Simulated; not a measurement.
# BAs (F-43m): band structure

Does BAs (F-43m) have a gap, and where are its band edges? The task is a band structure, for BAs (F-43m).

Program: an electronic-structure code through its Python package. Level of theory: DFT PBE, plane waves, PAW. These are calculated values, not measurements.

**1. The structure**

Symmetry: F-43m, No. 216, cubic system. Conventional cell: a = 4.777 Å, b = 4.777 Å, c = 4.777 Å, α = 90.00°, β = 90.00°, γ = 90.00°. Around B (site symmetry -43m) lie 4 As at 2.07 Å. Around As (site symmetry -43m) lie 4 B at 2.07 Å.

No structure file is read: the coordinates are typed or built in the script.

**2. The script**

Input file bands_bas.py:

```python
"""Band structure of BAs."""

import warnings

import dft as az
import numpy as np
from pymatgen.analysis.ewald import EwaldSummation
from pymatgen.core import Lattice, Structure
from pymatgen.core import Structure
from pymatgen.io.ase import AseAtomsAdaptor

warnings.simplefilter("ignore", az.DeckWarning)

pmg_structure = Structure(
    Lattice([(0.0, 2.3885, 2.3885), (2.3885, 0.0, 2.3885), (2.3885, 2.3885, 0.0)]),
    ["B", "As"],
    [
        (0.0, 0.0, 0.0),
        (0.25, 0.25, 0.25),
    ],
)
cell = az.Crystal.from_ase(AseAtomsAdaptor.get_atoms(pmg_structure))

# high-symmetry points in fractions of the reciprocal vectors
path = [
    ("K", (-0.375, 0.0, 0.375)),
    ("G", (0.0, 0.0, 0.0)),
    ("L", (0.0, 0.0, 0.5)),
    ("W", (-0.5, -0.25, 0.25)),
    ("X", (-0.5, -0.5, 0.0)),
]
calculation = cell.calculation()
calculation = calculation.kpoints(8, center="gamma")
calculation = calculation.occupations("Fixed")
calculation = calculation.band_structure([point for _, point in path], intervals=10)
calculation = calculation.scf(extra_bands=6).bader_charges()
planned = calculation.session().plan(threads=1)
facts = planned.describe()
print("plan:", facts["n_bands"], "bands,", len(facts["kpoints_frac"]), "k-points, plane waves", facts["n_pw_range"], "grid", facts["fft_dense"])
res = planned.execute()
rep = res.report

energy = rep["free_energy_ev"]
print("F of the BAs cell: {:.6f} eV = {:.6f} Ry = {:.6f} Ha".format(energy, energy / 13.605693, energy / 27.211386))
print("Fermi level {:.4f} eV, {} k-points, {} symmetry operations".format(rep["fermi_energy_ev"], rep["n_kpoints"], rep["n_symmetry_ops"]))

final = Structure(res.lattice.cell_ang, [s.symbol for s in res.lattice.sites], [s.position_frac for s in res.lattice.sites])
# point charges of the Bader values: a model, not a term of the DFT energy
charges = [a.partial_charge_e for a in res.bader_charges().atoms]
shift = sum(charges) / len(charges)
ionic = final.copy()
ionic.add_oxidation_state_by_site([q - shift for q in charges])
print("Bader charges", [round(q, 3) for q in charges])
print(f"point-charge energy {EwaldSummation(ionic).total_energy / len(ionic):.3f} eV/atom")

bands = res.band_structure()
fermi = bands.fermi_energy_ev
print(f"zero of the bands: {fermi:.3f} eV, the Fermi level found on the SCF mesh")
for spin, channel in enumerate(bands.channels):
    print("channel", spin, "- computed levels within 6 eV of the Fermi level")
    for i, (label, _) in enumerate(path):
        levels = channel.eigenvalues_ev[i * 10] - fermi
        print(f"  {label:3s}", " ".join(f"{e:7.3f}" for e in levels if abs(e) < 6))
```

**3. The input behind the calls**

The package turns the script's settings into the engine's input:

```yaml
crystal:
  lattice:
    - [0.0, 2.3885, 2.3885]
    - [2.3885, 0.0, 2.3885]
    - [2.3885, 2.3885, 0.0]
  atoms:
    - { symbol: B, position: [0.0, 0.0, 0.0] }
    - { symbol: As, position: [0.25, 0.25, 0.25] }
kpoints:
  mp_grid:
    grid: [8, 8, 8]
    shift: [0.0, 0.0, 0.0]
  band_path:
    path:
      - [-0.375, 0.0, 0.375]
      - [0.0, 0.0, 0.0]
      - [0.0, 0.0, 0.5]
      - [-0.5, -0.25, 0.25]
      - [-0.5, -0.5, 0.0]
    npoints: 10
scf:
  n_extra_bands: 6
  occupations:
    method: fixed
output:
  bader: true
```

**4. Running it**

On the command line:

```console
python bands_bas.py
```

Q: Predict the main results. Wanted: free energy; Bader charges; gap on the path; valence top / conduction bottom.

**Answer**, as computed:

```
                       quantity                               value
                    free energy  -5012.0981 eV (-2506.0490 eV/atom)
                  Bader charges                 B +0.13, As -0.13 e
                gap on the path                   1.44 eV, indirect
valence top / conduction bottom                         at Γ / at X
```

Along this path the gap is 1.44 eV and indirect, from the valence top at Γ to the conduction bottom at X. Against the measured gap of BAs, 1.82 eV (indirect; 300 K; “Basic Physical Properties of Cubic Boron Arsenide”, 2019, arxiv:1911.11281), the calculated 1.44 eV is off by -21.0 %. Semilocal functionals underestimate gaps, which is the main cause of such a shortfall; excitons and temperature, left out, lower measured gaps and so can't explain it. Charge transfer is small (Bader charges of 0.2 e at most). Reading the output:
- An absolute Fermi energy rests on an arbitrary zero of the periodic potential and has no direct meaning.
- No functional is typed, so the default, PBE, holds.
- Gaps and levels are Kohn-Sham values on a finite set of k-points, without spin-orbit coupling.

**Sources of the measured values.**

“Basic Physical Properties of Cubic Boron Arsenide”, 2019, arxiv:1911.11281 reports, for a bulk crystal of BAs at 300 K: band gap 1.82 eV (indirect).

Time and hardware: of two timed runs behind this (inputs of 2 atoms), the shorter took 32 s of wall time and the longer 33 s, on one thread of Arm Neoverse N1. The hosts were shared, so the times are rough. The program was a development build.
